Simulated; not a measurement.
# ScCo2Si2: one candidate structure, part 3 of 3

Aim: relax ScCo2Si2 from this start, structure listed in a database for this formula (I4/mmm, No. 139), and see where it ends.

DFT PBEsol, scalar-relativistic, plane waves, PAW. The steps go on from the part before.

**4. The same system, input altered**

The input, input.yaml:

```yaml
crystal:
  lattice:
    - [-1.8637457498, 1.8637457498, 4.7659794485]
    - [1.8637457498, -1.8637457498, 4.7659794485]
    - [1.8637457498, 1.8637457498, -4.7659794485]
  atoms:
    - { symbol: Sc, position: [0.0, 0.0, 0.0] }
    - { symbol: Co, position: [0.25, 0.75, 0.5] }
    - { symbol: Co, position: [0.75, 0.25, 0.5] }
    - { symbol: Si, position: [0.6239954324, 0.6239954324, 0.0] }
    - { symbol: Si, position: [0.3760045676, 0.3760045676, 0.0] }
basis:
  ecutwfc: 420
kpoints:
  mp_grid: { grid: [14, 14, 14] }
hamiltonian:
  xc: pbesol
scf:
  occupations: { method: gaussian, width: 0.1 }
  max_iter: 50
output:
  forces: true
  eigenvalues: true
  stress: true
magnetization:
  spin_polarized: true
  initial_magnetization: 15
```

The run is started by

```sh
$ dft run input.yaml --threads 1 --pin off --max-ram 2560MiB --backend cpu --events-out ev --progress --plain --runs-dir out
```

The program printed, cut to the lines that bear on the results:

```text
Warning: where an SCF of this run starts from atoms to list the orders of its open shells, Sc (site 0, from 0) starts with 1.00 μB on its 3d shell, in the place of the 3.00 μB that the deck gives it: its open shells can hold no more by Hund's first rule. To start from spheres of the given [...]
Warning: RAYON_NUM_THREADS=1 ignored (pool sized by the plan → 1); use --threads N
[...]
Pseudopotentials: kind: paw
Pseudopotential: Sc, paw, valence charge 11, recommended cutoff 420 eV (normal), Sc.paw
Pseudopotential: Co, paw, valence charge 17, recommended cutoff 420 eV (normal), Co.paw
Pseudopotential: Si, paw, valence charge 4, recommended cutoff 420 eV (normal), Si.paw
Functional definition: PBEsol
[...]
WARN: the starting moments were not kept: the SCF closed with an absolute magnetisation of 9.4e-7 μB, where they sum to 15 μB in size (5 sites). That is at most 0.1 of that sum. Measured as dr2_m measures the in/out step, that magnetisation stands 4.2e-13 eV from none, at or under the [...]
Free energy (F): -13544.646417 eV
[...]
E sigma→0 (E₀):  -13544.639733 eV
Entropy (-TS):   -0.013368 eV (-2.674 meV/atom)
Fermi energy:    14.014168 eV
[...]
--- Forces (eV/Å), atoms counted from 1 ---
  atom   1  Sc    -0.00000000     0.00000000    -0.00000000
  atom   2  Co    -0.00000000    -0.00000000     0.00000000
  atom   3  Co     0.00000000     0.00000000     0.00000000
  atom   4  Si     0.00000000    -0.00000000     0.00269600
  atom   5  Si     0.00000000     0.00000000    -0.00269600
[...]
--- Stress (GPa, compression-positive) ---
       -0.019117       0.000000       0.000000
        0.000000      -0.019117       0.000000
        0.000000       0.000000       0.001894
  P = ⅓ Tr σ = -0.0121 GPa (-0.121 kbar)
--- Band table (eV; the first three rows and the last of 488) ---
[...]
```

Wall time 2.2 min (1 thread of Arm Neoverse V2, shared host); peak memory 1.1 GiB.

**5. A look at that input**

This run ends as converged, with warnings (given moment on shells, seeded moment not kept). Its log warns: «where an SCF of this run starts from atoms to list the orders of its open shells, Sc (site 0, from 0) starts with 1.00 μB on its 3d shell ...»

In the input, magnetization.spin_polarized is true; magnetization.initial_magnetization is 15. A typed moment is only a start; here the run ends at the energy of the run without it (within 1 meV an atom), so the result stands.

No remedy is needed.

```
    run     ending  energy change  pressure (GPa)  gap (eV)  force (eV/Å)  cycles     time
 step 3  converged              0             0.0      0.00          0.00       -  3.1 min
altered  converged   0.0 meV/atom             0.0      0.00          0.00      15  2.2 min
```

With the changed spin polarisation the energy stays within 0.5 meV/atom: no moment survives, so both runs end on the same non-magnetic state.

**6. Results**

The summary covers parts 1 to 3. Changes of volume or cell count from the first structure of part 1.

Formation energies count from the elements, computed with the same settings in runs not shown here.

```
                          quantity                                                                      value
               cell (conventional)  a = 3.727 Å, b = 3.727 Å, c = 9.532 Å, α = 90.00°, β = 90.00°, γ = 90.00°
                       space group                                                           I4/mmm (No. 139)
                            volume                                                              13.24 Å³/atom
                   gap on the mesh                                                               none (metal)
formation energy from the elements                                                             -0.860 eV/atom
```

The space group stayed I4/mmm, and from the first guess the volume went from 13.41 to 13.24 Å³/atom. With -0.86 eV/atom it lies under the elements, which doesn't yet make it stable against other compounds of them. A spin-polarised run here lost its starting moments, which speaks against magnetism, though one start doesn't rule it out.
